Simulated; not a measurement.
# C₄H₄Cl₂F₆O₂Si: a spread of methods and bases, part 2 of 2

Gaussian basis; the settings change from run to run. Earlier steps stand in the parts before.

## Step 8: wB97X/aug-cc-pVDZ

Contents of in.yaml:

```yaml
crystal:
  periodic: [false, false, false]
  atoms:
    - {symbol: F, position_ang: [0.073145, 2.307683, 2.581348]}
    - {symbol: C, position_ang: [-0.650605, 1.308516, 2.068237]}
    - {symbol: F, position_ang: [0.025370, 0.169875, 2.260207]}
    - {symbol: F, position_ang: [-1.786007, 1.222482, 2.758977]}
    - {symbol: C, position_ang: [-0.898616, 1.568092, 0.597697]}
    - {symbol: O, position_ang: [-1.653562, 0.508564, 0.074554]}
    - {symbol: Si, position_ang: [-1.434396, -0.188415, -1.373552]}
    - {symbol: Cl, position_ang: [-2.754638, -1.716020, -1.437469]}
    - {symbol: Cl, position_ang: [-1.749251, 1.119720, -2.880301]}
    - {symbol: O, position_ang: [0.089046, -0.710441, -1.568894]}
    - {symbol: C, position_ang: [0.772649, -1.584122, -0.711099]}
    - {symbol: C, position_ang: [2.200926, -1.104145, -0.566145]}
    - {symbol: F, position_ang: [2.256168, 0.128047, -0.047405]}
    - {symbol: F, position_ang: [2.866113, -1.924672, 0.252126]}
    - {symbol: F, position_ang: [2.839907, -1.076760, -1.734259]}
    - {symbol: H, position_ang: [-1.447691, 2.508916, 0.509258]}
    - {symbol: H, position_ang: [0.076867, 1.675031, 0.113992]}
    - {symbol: H, position_ang: [0.336310, -1.624466, 0.291381]}
    - {symbol: H, position_ang: [0.796665, -2.592283, -1.132355]}
basis:
  gaussian: {orbitals: aug-cc-pVDZ}
hamiltonian: {xc: {name: wB97X}}
output: {forces: true}
```

The run is started by

```console
dft run in.yaml --threads 11 --pin off --events-out ev --progress --plain --max-ram 174080MiB --backend cuda --devices 0, --max-vram 75GiB
```

Standard output, cut to the lines that bear on the results:

```text
Functional definition: wB97X
  name "wB97X"
  cite "Chai & Head-Gordon, J. Chem. Phys. 128, 084106 (2008) doi:10.1063/1.2834918"
  cite "Becke, J. Chem. Phys. 107, 8554 (1997) doi:10.1063/1.475007"
[...]
  # The coefficients of nought are those of the uniform gas.
[...]
      + exact_x_lr(omega)
[...]
      + integral(e_c_pw_opposite_spin*poly(b97_u_opposite, 1, cos1, cos2, cos3, cos4))
3789 factors; integrals over basis functions are off by at most 5.5e-4 eV
1223 factors; integrals over basis functions are off by at most 8.9e-6 eV
[...]
mean field -57534.57234264 eV, -2114.3565352582 hartree, gradient 4.1e-6 eV, S^2 0.000000; 0 other end points of the search recorded, 0 dependent functions left out
[...]
reference -57534.57225994 eV, -2114.3565322189 hartree; 73, 73 occupied and 320, 320 virtual orbitals, 3789 factors
Total energy: -57534.57225994 eV, -2114.3565322189 hartree
[...]
Atom 9 at     0.089046    -0.710441    -1.568894 Å, force     1.130464    -0.208670    -0.353119 eV/Å
Atom 10 at     0.772649    -1.584122    -0.711099 Å, force     0.003689    -0.062688     0.039129 eV/Å
Atom 11 at     2.200926    -1.104145    -0.566145 Å, force    -0.523077    -0.157190    -0.064692 eV/Å
Atom 12 at     2.256168     0.128047    -0.047405 Å, force     0.027635     0.568963     0.239544 eV/Å
Atom 13 at     2.866113    -1.924672     0.252126 Å, force     0.319278    -0.371290     0.375016 eV/Å
Atom 14 at     2.839907    -1.076760    -1.734259 Å, force     0.301378     0.015063    -0.530790 eV/Å
Atom 15 at    -1.447691     2.508916     0.509258 Å, force    -0.105045     0.161397    -0.006752 eV/Å
Atom 16 at     0.076867     1.675031     0.113992 Å, force     0.202680    -0.013503    -0.091962 eV/Å
Atom 17 at     0.336310    -1.624466     0.291381 Å, force    -0.086912     0.028266     0.203640 eV/Å
Atom 18 at     0.796665    -2.592283    -1.132355 Å, force     0.012924    -0.173831    -0.083375 eV/Å
Dipole moment:    -0.131568    -0.017932    -0.128055 e Å
```

Run time: 6.5 s. Hardware: 1 × H100 with 11 threads of AMD EPYC 7R13, shared host.

Largest force 1.209 eV/Å, dipole 0.89 D.

## Step 9: PBE/def2-TZVPD

This run has atoms shaken by 0.15 Å, D4 dispersion.

Contents of in.yaml:

```yaml
crystal:
  periodic: [false, false, false]
  atoms:
    - {symbol: F, position_ang: [0.159303, 2.215981, 2.315884]}
    - {symbol: C, position_ang: [-0.859573, 1.309867, 1.746144]}
    - {symbol: F, position_ang: [-0.128363, 0.232993, 2.331911]}
    - {symbol: F, position_ang: [-1.591641, 1.187139, 2.634584]}
    - {symbol: C, position_ang: [-1.003726, 1.686378, 0.592954]}
    - {symbol: O, position_ang: [-1.525596, 0.388938, -0.064561]}
    - {symbol: Si, position_ang: [-1.582283, -0.230382, -1.305668]}
    - {symbol: Cl, position_ang: [-2.933526, -1.753682, -1.332723]}
    - {symbol: Cl, position_ang: [-1.989636, 1.067300, -2.837074]}
    - {symbol: O, position_ang: [0.096719, -0.821864, -1.554938]}
    - {symbol: C, position_ang: [0.793041, -1.577521, -0.632490]}
    - {symbol: C, position_ang: [2.240133, -1.200211, -0.364135]}
    - {symbol: F, position_ang: [1.913373, 0.030063, -0.061652]}
    - {symbol: F, position_ang: [2.626010, -1.804750, 0.222650]}
    - {symbol: F, position_ang: [2.759598, -1.064692, -1.617926]}
    - {symbol: H, position_ang: [-1.504953, 2.592114, 0.576621]}
    - {symbol: H, position_ang: [0.001138, 1.648613, -0.074585]}
    - {symbol: H, position_ang: [0.329137, -1.709351, 0.330171]}
    - {symbol: H, position_ang: [0.619504, -2.769409, -1.146125]}
basis:
  gaussian: {orbitals: def2-TZVPD}
hamiltonian: {xc: {name: PBE}, dispersion: d4}
```

The command is unchanged.

Standard output:

```text
Functional definition: PBE
  name "PBE"
  cite "Perdew, Burke & Ernzerhof, Phys. Rev. Lett. 77, 3865 (1996) doi:10.1103/PhysRevLett.77.3865"
  parent pbe
  parameter kappa = 0.804
  parameter beta = 0.06672455060314922
  exchange = pbe_x(kappa = kappa, mu = beta*pi^2/3)
  correlation = pbe_c(beta = beta)
3285 factors; their error is unknown
mean field evaluation 1: about -57472.6728 eV, gradient 1.1e2 eV
mean field evaluation 2: about -57329.9565 eV, gradient 2.5e2 eV
mean field evaluation 4: about -57491.2823 eV, gradient 1.3e1 eV
mean field evaluation 8: about -57491.6010 eV, gradient 4.8e-1 eV
mean field evaluation 16: about -57491.5376 eV, gradient 8.7e-2 eV
mean field -57491.53760435 eV, -2112.7750377959 hartree, gradient 6.1e-5 eV, S^2 0.000000; 0 other end points of the search recorded, 0 dependent functions left out
reference -57491.53770126 eV, -2112.7750413573 hartree; 73, 73 occupied and 566, 566 virtual orbitals, 3285 factors
Total energy: -57492.21357495 eV, -2112.7998792572 hartree
```

Run time: 4.1 s. Hardware: 1 × H100 with 11 threads of AMD EPYC 7R13, shared host.

## Step 10: SPW92/def2-TZVP

Set apart from the defaults: atoms shaken by 0.08 Å, high accuracy.

Contents of in.yaml:

```yaml
crystal:
  periodic: [false, false, false]
  atoms:
    - {symbol: F, position_ang: [0.144922, 2.314870, 2.673852]}
    - {symbol: C, position_ang: [-0.553448, 1.409521, 2.081468]}
    - {symbol: F, position_ang: [-0.098362, 0.019330, 2.179938]}
    - {symbol: F, position_ang: [-1.801542, 1.082271, 2.722195]}
    - {symbol: C, position_ang: [-0.939892, 1.647707, 0.565287]}
    - {symbol: O, position_ang: [-1.646002, 0.493829, 0.171678]}
    - {symbol: Si, position_ang: [-1.522210, -0.229404, -1.416135]}
    - {symbol: Cl, position_ang: [-2.708939, -1.880511, -1.500387]}
    - {symbol: Cl, position_ang: [-1.660815, 1.114230, -3.059542]}
    - {symbol: O, position_ang: [0.049374, -0.673719, -1.765247]}
    - {symbol: C, position_ang: [0.634002, -1.535509, -0.829382]}
    - {symbol: C, position_ang: [2.308893, -1.097969, -0.414771]}
    - {symbol: F, position_ang: [2.413234, -0.000495, -0.200369]}
    - {symbol: F, position_ang: [2.786895, -1.808916, 0.393681]}
    - {symbol: F, position_ang: [2.789188, -1.138917, -1.922204]}
    - {symbol: H, position_ang: [-1.498905, 2.510761, 0.554436]}
    - {symbol: H, position_ang: [0.055964, 1.695612, 0.120485]}
    - {symbol: H, position_ang: [0.334647, -1.728809, 0.418297]}
    - {symbol: H, position_ang: [0.809970, -2.620761, -1.193842]}
basis:
  gaussian: {orbitals: def2-TZVP}
hamiltonian: {xc: {name: SPW92}}
accuracy: high
```

Launched as before.

Standard output:

```text
Functional definition: SPW92
  name "SPW92"
  cite "Dirac, Proc. Camb. Phil. Soc. 26, 376 (1930) doi:10.1017/S0305004100016108"
  cite "Slater, Phys. Rev. 81, 385 (1951) doi:10.1103/PhysRev.81.385"
  cite "Perdew & Wang, Phys. Rev. B 45, 13244 (1992) doi:10.1103/PhysRevB.45.13244"
  exchange = slater_x
  correlation = pw_c
9069 factors; integrals over basis functions are off by at most 4.4e-7 eV
mean field evaluation 1: about -57245.7790 eV, gradient 9.6e1 eV
mean field evaluation 2: about -57170.3047 eV, gradient 2.2e2 eV
mean field evaluation 4: about -57261.4853 eV, gradient 1.5e1 eV
mean field evaluation 8: about -57261.8347 eV, gradient 9.1e-1 eV
mean field evaluation 16: about -57261.8269 eV, gradient 3.3e-3 eV
mean field evaluation 32: about -57261.8269 eV, gradient 1.7e-7 eV
mean field -57261.82691178 eV, -2104.3333255476 hartree, gradient 5.6e-8 eV, S^2 0.000000; 0 other end points of the search recorded, 0 dependent functions left out
reference -57261.82691611 eV, -2104.3333257067 hartree; 73, 73 occupied and 434, 434 virtual orbitals, 9069 factors
Total energy: -57261.82691611 eV, -2104.3333257067 hartree
```

Run time: 10 s. Hardware: 1 × H100 with 11 threads of AMD EPYC 7R13, shared host; peak host memory 2.3 GiB.

## Step 11: The runs in one table

| level | charge | multiplicity | geometry | functions | energy (eV) | time |
| --- | --- | --- | --- | --- | --- | --- |
| CAM-B3LYP/cc-pVTZ | 0 | 1 | relaxed | 518 | -57542.224 | 7.5 s |
| B97M-V/def2-mTZVP | 0 | 1 | relaxed | 316 | -57532.163 | 4 s |
| wB97M-V/6-31++G** | 0 | 3 | relaxed | 321 | -57621.065 | 22 s |
| wB97/6-31G* | 0 | 3 | shaken | 245 | -57518.535 | 11 s |
| revPBE0/def2-SVPD | 0 | 1 | relaxed | 374 | -57492.198 | 8 s |
| r2SCAN50/STO-3G | 0 | 1 | shaken | 91 | -56805.485 | 2.2 s |
| wB97X/aug-cc-pVDZ | 0 | 1 | relaxed | 393 | -57534.572 | 6.5 s |
| PBE/def2-TZVPD | 0 | 1 | shaken | 639 | -57492.214 | 4.1 s |
| SPW92/def2-TZVP | 0 | 1 | shaken | 507 | -57261.827 | 10 s |

## Step 12: Results

What follows sums up all 2 parts.

| quantity | value |
| --- | --- |
| runs | 9 |
| quickest | r2SCAN50/STO-3G, 2.2 s |
| slowest | wB97M-V/6-31++G**, 22 s |
| spread of total energies, same state and geometry | 50.0 eV |
| dipole, same state and geometry | 0.77 to 0.89 D |

wB97M-V/6-31++G** took 10 times as long as r2SCAN50/STO-3G. The jobs differ in tasks and options as well as level. Total energies at one charge and spin differ by 50 eV between levels, so only differences within one level mean anything. At the PBE0-D4/def2-TZVP geometry and in the same state, runs without warnings or point charges leave forces up to 1.21 eV/Å (wB97X/aug-cc-pVDZ), against 37.8 eV/Å where the atoms were moved.
